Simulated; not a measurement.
# TaN: guest atoms put in, part 3 of 3

The task, for TaN: test it as a host for Cu and put Zn on empty sites and find the uptake energy and the swelling.

DFT r2SCAN, scalar-relativistic, plane waves, PAW. Earlier steps stand in the parts before.

## (9) The output, continued: 2 Zn put on empty site 1 of 1 host cells, relaxed

Output, continued:

```text
SCF iter   1: F=—  HF=-27311.627141 eV  |F-HF|=—  |Δ(HF+E_count)|=         —  Δρ=1.41e-4  dr2=1.69e-5  dr2_τ=2.33e-4  ethr=2.62e-8  ⟨swp⟩=2.1  Hψ=9766  notcnv=0
preconditioner: auto → Kerker (q_TF=auto, 2.630 Å⁻¹)  [metal: Δε(μ)=0.050 eV  Ē_g=9.438 eV  σ=0.100 eV  W_gap=0.27  n_scr=26 (ndim 8)  ℏωp=28.5 eV  f_vac=0.000  D(μ)=1.92/eV (n_scr^D=6)]
SCF iter   2: F=—  HF=-27311.627209 eV  |F-HF|=—  |Δ(HF+E_count)|=   6.84e-5  Δρ=8.30e-5  dr2=4.92e-6  dr2_τ=1.65e-7  ethr=2.62e-8  ⟨swp⟩=2.0  Hψ=3651  notcnv=0
SCF iter   3: F=—  HF=-27311.627209 eV  |F-HF|=—  |Δ(HF+E_count)|=   5.23e-8  Δρ=2.82e-5  dr2=7.33e-7  dr2_τ=7.88e-8  ethr=8.21e-9  ⟨swp⟩=2.3  Hψ=3216  notcnv=0
SCF iter   4: F=—  HF=-27311.627209 eV  |F-HF|=—  |Δ(HF+E_count)|=   1.26e-7  Δρ=1.45e-5  dr2=9.88e-8  dr2_τ=6.18e-9  ethr=1.22e-9  ⟨swp⟩=2.0  Hψ=3294  notcnv=0
SCF iter   5: F=—  HF=-27311.627209 eV  |F-HF|=—  |Δ(HF+E_count)|=   1.13e-8  Δρ=9.19e-6  dr2=4.28e-8  dr2_τ=1.04e-9  ethr=6.92e-11  ⟨swp⟩=5.1  Hψ=8284  notcnv=0
SCF iter   6: F=-27311.627209 eV  HF=-27311.627209 eV  |F-HF|=5.07e-9  |Δ(HF+E_count)|=   1.10e-8  Δρ=3.66e-6  dr2=1.09e-8  dr2_τ=1.33e-9  ethr=6.92e-11  ⟨swp⟩=4.9  Hψ=7350  notcnv=0
SCF 5 converged in 6 iterations: F = -27311.627209 eV  dr2 = 1.09e-8
relax step   5: F+E_penalty+E_count = -27311.62720931 eV  Δ(F+E_penalty+E_count) = -4.669e-5 eV  max|allowed force component| = 7.196e-3 eV/Å  Δτ_max = 0.0016 Å  P = +0.014 GPa  Ω = 74.831 Å³  energy of the carried Pulay correction = -1.055e-4 eV  (6 SCF iters, dr2 threshold 4.15e-8 eV, accepted)
Initial wavefunctions: pseudopotential atomic-orbital guess (no wavefunctions were taken with the density)
iter 1 solved again at ethr=6.31e-8 eV; its pass at ethr=3.10e-3 eV (dr2=3.79e-5 eV) is discarded
SCF iter   1: F=—  HF=-27311.627332 eV  |F-HF|=—  |Δ(HF+E_count)|=         —  Δρ=1.03e-5  dr2=2.09e-8  dr2_τ=4.77e-8  ethr=6.31e-8  ⟨swp⟩=3.0  Hψ=14761  notcnv=0
preconditioner: auto → Kerker (q_TF=auto, 2.630 Å⁻¹)  [metal: Δε(μ)=0.050 eV  Ē_g=9.439 eV  σ=0.100 eV  W_gap=0.27  n_scr=26 (ndim 8)  ℏωp=28.5 eV  f_vac=0.000  D(μ)=1.93/eV (n_scr^D=6)]
SCF iter   2: F=—  HF=-27311.627332 eV  |F-HF|=—  |Δ(HF+E_count)|=   5.46e-7  Δρ=6.35e-6  dr2=1.11e-8  dr2_τ=1.98e-9  ethr=3.49e-11  ⟨swp⟩=2.6  Hψ=3900  notcnv=0
SCF iter   3: F=—  HF=-27311.627332 eV  |F-HF|=—  |Δ(HF+E_count)|=   7.24e-9  Δρ=1.68e-6  dr2=1.12e-9  dr2_τ=1.87e-10  ethr=1.85e-11  ⟨swp⟩=2.0  Hψ=3166  notcnv=0
SCF iter   4: F=-27311.627332 eV  HF=-27311.627332 eV  |F-HF|=2.18e-11  |Δ(HF+E_count)|=   1.08e-9  Δρ=5.92e-7  dr2=2.92e-10  dr2_τ=1.35e-11  ethr=1.00e-12  ⟨swp⟩=6.8  Hψ=9684  notcnv=0
SCF 6 converged in 4 iterations: F = -27311.627332 eV  dr2 = 2.92e-10
relax step   6: F+E_penalty+E_count = -27311.62733227 eV  Δ(F+E_penalty+E_count) = -1.230e-4 eV  max|allowed force component| = 7.190e-3 eV/Å  Δτ_max = 0.0000 Å  P = +0.014 GPa  Ω = 74.831 Å³  stress off target by 2.88e-2 GPa  SCF on the basis re-selected at this cell (its energy is not comparable with the rows above)  (4 SCF iters)
basis re-selected at this cell: Δ(F+E_penalty+E_count) = -1.230e-4 eV, ΔP = +0.000 GPa vs the last step (what re-selecting the basis moved, of the pressure what is left beyond the Pulay correction that the steps carried, after the strain that the cell walked since its last selection, with what the two solves' SCF thresholds leave and, on support functions, any second-order correction that the steps lacked; it is no measure of the basis error at this ecutwfc). This SCF's stress stands 2.88e-2 GPa from its target on what of the cell is left free (relax.cell.stress_tol is 1.20e-1 GPa) and its largest allowed force component is 7.19e-3 eV/Å (relax.f_tol is 2.50e-2 eV/Å): within both
SCF converged after 4 iterations
Free energy (F): -27311.627332 eV
Harris-Foulkes:  -27311.627332 eV  (|F-HF|=2.18e-11)
Internal energy: -27311.617702 eV  (E = F + TS)
E sigma→0 (E₀):  -27311.622517 eV
Entropy (-TS):   -0.009631 eV (-1.605 meV/atom)
Fermi energy:    15.977174 eV
--- Per-component energies (eV) ---
  E_band       = -61.040001
  E_kinetic    = 1259.531860
  E_local      = -4375.054353  (includes V_loc(G=0)·N_el)
  E_nonlocal   = 1353.696951
  E_hartree    = 1741.284172
  E_xc         = -777.898986
  E_vxc        = -722.403473  (∫ρ·V_xc dr)
  E_paw        = -20801.551755  (= ΣΔE_a)
  E_vpaw       = -1097.149258  (= ΣTr[D̂ρ^β])
  E_aug_tail   = 0.000084  (compensation charges beyond the density's cutoff)
  E_vtau       = 37.770580  (kinetic-family band-sum trace: ∫τ·v_τ [+ j·A + Jᵃ·Aᵃ] dr)
  E_ewald      = -5709.688749
  E_core_change = -1.936927  (= ΣΔE_core)
  E_smearing   = -0.009631  (= −TS)
  E_closure    = 0.000000  (closes the sum)
  Σ components = -27311.627332   (vs F -27311.627332, Δ=0.00e0)
--- Forces (eV/Å), atoms counted from 1 ---
  atom   1  Ta     0.00000000    -0.00000000     0.00719081
  atom   2  Ta    -0.00000000     0.00000000     0.00719081
  atom   3  N     -0.00000000     0.00000000    -0.00403207
  atom   4  N      0.00000000    -0.00000000    -0.00403207
  atom   5  Zn    -0.00000000     0.00000000    -0.00315667
  atom   6  Zn     0.00000000    -0.00000000    -0.00315667
  max |Σ_I F_I| component: 4.16e-6 eV/Å
--- Stress (GPa, compression-positive) ---
        0.028834      -0.000000       0.000000
       -0.000000       0.028834       0.000000
        0.000000       0.000000      -0.014679
  P = ⅓ Tr σ = 0.0143 GPa (0.143 kbar)
--- Band table (eV; the first three rows and the last of 57) ---
  k-point 0: bands = ["-54.2765", "-54.2765", "-20.3854", "-20.3799", "-19.6781", "-19.6781", "-19.6780", "-19.6780", "-1.5562", "-1.3562", "6.3683", "7.2181", "8.0842", "8.0842", "8.0867", "8.0867", "8.2301", "8.4242", "8.4242", "8.4449", "8.4449", "9.2056", "9.6133", "12.3871", "12.3871", "12.4476", "12.5474", "12.5474", "15.1874", "16.6519", "17.3984", "17.3984", "17.4135", "17.4135", "19.6636", "19.8944"]
  k-point 1: bands = ["-54.2765", "-54.2765", "-20.3846", "-20.3807", "-19.6781", "-19.6781", "-19.6780", "-19.6780", "-1.5281", "-1.3867", "6.4902", "7.0993", "8.0849", "8.0849", "8.0866", "8.0866", "8.2653", "8.4267", "8.4267", "8.4414", "8.4414", "8.7406", "10.2913", "12.0504", "12.4102", "12.4102", "12.5235", "12.5235", "15.5030", "16.5003", "17.4009", "17.4009", "17.4115", "17.4115", "19.8286", "19.9630"]
  k-point 2: bands = ["-54.2765", "-54.2765", "-20.3826", "-20.3826", "-19.6780", "-19.6780", "-19.6780", "-19.6780", "-1.4586", "-1.4586", "6.7941", "6.7941", "8.0861", "8.0861", "8.0861", "8.0861", "8.4027", "8.4027", "8.4336", "8.4336", "8.4336", "8.4336", "11.2109", "11.2109", "12.4664", "12.4664", "12.4664", "12.4664", "16.0717", "16.0717", "17.4064", "17.4064", "17.4064", "17.4064", "20.1334", "20.1334"]
  k-point 56: bands = ["-54.1996", "-54.1996", "-20.3323", "-20.3323", "-20.2773", "-20.2773", "-20.1898", "-20.1898", "-0.0558", "-0.0558", "7.6486", "7.6486", "7.9587", "7.9587", "8.0855", "8.0855", "8.2673", "8.2673", "8.2907", "8.2907", "9.3888", "9.3888", "10.8082", "10.8082", "11.5378", "11.5378", "13.5112", "13.5112", "14.6156", "14.6156", "17.5927", "17.5927", "17.6867", "17.6867", "20.3638", "20.3638"]
--- Relaxed structure (5 steps of the walk, 5 accepted, 1 SCFs on fresh bases) ---
  F+E_penalty+E_count = -27311.62733227 eV   max|allowed force component| = 7.190e-3 eV/Å   (the final SCF, on the basis selected at the relaxed cell)
  cell:  # Å, volume = 74.8314 Å³
    - [2.975383281018763, -2.8916634299409992e-11, -6.228231220234598e-35]
    - [-1.487691640484339, 2.5767575073722004, 8.017576025809297e-35]
    - [-2.0474141535688464e-34, 1.8612855941534964e-34, 9.760400680819604]
  atoms:
    - { symbol: Ta, position: [0.3333333333333333, 0.6666666666666666, 0.026349846670850902] }
    - { symbol: Ta, position: [0.6666666666666665, 0.3333333333333333, 0.5263498466708509] }
    - { symbol: N, position: [0.3333333333333333, 0.6666666666666666, 0.39254512954019155] }
    - { symbol: N, position: [0.6666666666666665, 0.3333333333333333, 0.8925451295401916] }
    - { symbol: Zn, position: [-1.9419399346007704e-33, 1.2311871098072979e-33, 0.2577716904889575] }
    - { symbol: Zn, position: [2.477531615893558e-35, 1.0, 0.7577716904889573] }
```

Wall time 63 s (2 threads of AMD EPYC 7B13 (Zen 3), shared host); peak memory 0.67 GiB.

Relaxation path:

| step | energy from step 1 (eV/cell) | largest force component (eV/Å) | pressure (GPa) | volume (Å³) |
| --- | --- | --- | --- | --- |
| 1 | 0.0000 | 0.1410 | 0.22 | 74.61 |
| 2 | -0.0001 | 0.1078 | -0.29 | 74.91 |
| 3 | -0.0016 | 0.0492 | 0.09 | 74.75 |
| 4 | -0.0020 | 0.0258 | -0.07 | 74.82 |
| 5 | -0.0020 | 0.0072 | 0.01 | 74.83 |
| 6 | -0.0022 | 0.0072 | 0.01 | 74.83 |

Step 1 is the start. Step 6 repeats the geometry before on a plane-wave basis chosen anew for that cell, so the energy can jump there without any move; the table keeps such jumps.

| input's cell | before | after | change |
| --- | --- | --- | --- |
| a (Å) | 2.970 | 2.975 | +0.2 % |
| b (Å) | 2.970 | 2.975 | +0.2 % |
| c (Å) | 9.764 | 9.760 | -0.0 % |
| volume (Å³/atom) | 12.43 | 12.47 | +0.3 % |

The largest move, 0.01 Å, apart from the change of the cell, is shared by several atoms, N4 among them.

## (10) A run with other settings

File input.yaml:

```yaml
crystal:
  lattice:
    - [2.9703320409, 0.0, 0.0]
    - [-1.4851660204, 2.5723830051, 0.0]
    - [0.0, 0.0, 9.7644092622]
  atoms:
    - { symbol: Ta, position: [0.3333333333, 0.6666666667, 0.0267072974] }
    - { symbol: Ta, position: [0.6666666667, 0.3333333333, 0.5267072974] }
    - { symbol: "N", position: [0.3333333333, 0.6666666667, 0.3916773837] }
    - { symbol: "N", position: [0.6666666667, 0.3333333333, 0.8916773837] }
    - { symbol: Zn, position: [0.0, 0.0, 0.2582819856] }
    - { symbol: Zn, position: [0.0, 1.0, 0.7582819856] }
basis:
  ecutwfc: 500
kpoints:
  mp_grid: { grid: [12, 12, 4] }
hamiltonian:
  xc: r2scan
scf:
  occupations: { method: gaussian, width: 0.1 }
  max_iter: 50
output:
  forces: true
  eigenvalues: true
  stress: true
relax:
  adjacent_minimum: "off"
  f_tol: 0.025
  max_steps: 70
  cell: { stress_tol: 0.12 }
  max_displacement: 5.0
```

Started as:

```bash
$ dft run input.yaml --threads 2 --pin off --max-ram 5120MiB --backend cpu --events-out ev --progress --plain --runs-dir out
```

The program printed (excerpt; [...] marks lines left out):

```text
Warning: RAYON_NUM_THREADS=2 ignored (pool sized by the plan → 2); use --threads N
[...]
Pseudopotentials: kind: paw
Pseudopotential: Ta, paw, valence charge 13, recommended cutoff 500 eV (meta_gga), Ta.paw
Pseudopotential: N, paw, valence charge 5, recommended cutoff 500 eV (meta_gga), N.paw
Pseudopotential: Zn, paw, valence charge 12, recommended cutoff 500 eV (meta_gga), Zn.paw
Functional definition: r2SCAN
[...]
Crystal: 6 atoms, lattice volume = 74.608 Å³
[...]
  atoms:
    - { symbol: Ta, position: [0.3333333333333333, 0.6666666666666665, 0.026372901263879058] }
    - { symbol: Ta, position: [0.6666666666666665, 0.33333333333333326, 0.526372901263879] }
    - { symbol: N, position: [0.3333333333333333, 0.6666666666666665, 0.3925248500632393] }
    - { symbol: N, position: [0.6666666666666665, 0.33333333333333326, 0.8925248500632394] }
    - { symbol: Zn, position: [-1.942457181483606e-33, 1.331013091685326e-33, 0.25776891537288155] }
    - { symbol: Zn, position: [5.551115123125783e-17, 1.0, 0.7577689153728815] }
```

It took 71 s on 2 threads of AMD EPYC 7B13 (Zen 3), shared host; peak memory 0.65 GiB.

## (11) Checking the result

The run converged and reported no error. That alone doesn't make the input a sound one.

In the input, relax.max_displacement is 5.0. What could go wrong: steps too long. Here it did no harm, as the sound run's energy shows (within 1 meV an atom).

The way back: delete relax.max_displacement (the default then holds).

| run | ending | energy change | pressure (GPa) | gap (eV) | force (eV/Å) | cycles | time |
| --- | --- | --- | --- | --- | --- | --- | --- |
| step 8 | converged | 0 | 0.0 | 0.00 | 0.01 | - | 63 s |
| altered | converged | 0.0 meV/atom | 0.0 | 0.00 | 0.00 | - | 71 s |

Same state: the changed walk settings leaves the energy within 0.5 meV/atom.

## (12) Comparison

Reference energies from separate runs at this level: Zn metal -3325.669 eV an atom. All energies are at zero smearing, without zero-point or thermal terms.

| case | formula | energy (eV/cell) | energy per guest taken up (eV) | mean voltage (V) | ΔV (%) | Δ of the computed cell's vectors (%) | space group | gap (eV) |
| --- | --- | --- | --- | --- | --- | --- | --- | --- |
| 2 Zn put on empty site 1 in one host cell | TaZnN | -27311.6225 | 0.80 | -0.40 | +44.5 | -5.1 -5.1 +60.3 | P6_3mc | 0 |

Surroundings of the first guest after relaxing: case 1, 3 host atoms (N) from 2.16 Å.

## (13) Outcome

This closing draws on all 3 parts. Changes of volume or cell count from the first structure of part 1.

```
                                               quantity                                        value
   1 Cu put on empty site 1 in a repeat of 2 host cells              last run: coarse probe, timeout
              2 Zn put on empty site 1 in one host cell  0.80 eV (-0.40 V), volume +44.5 %, gap 0 eV
step 10, run with max_displacement 5.0 (against step 8)                                    converged
```

What this shows: No energy is quoted for cases whose relaxation was not finished. Where host atoms shift by more than 1 Å or the volume changes by a third, the framework has rearranged and the figure no longer describes a step within one framework. Spin-orbit coupling is left out for Ta.
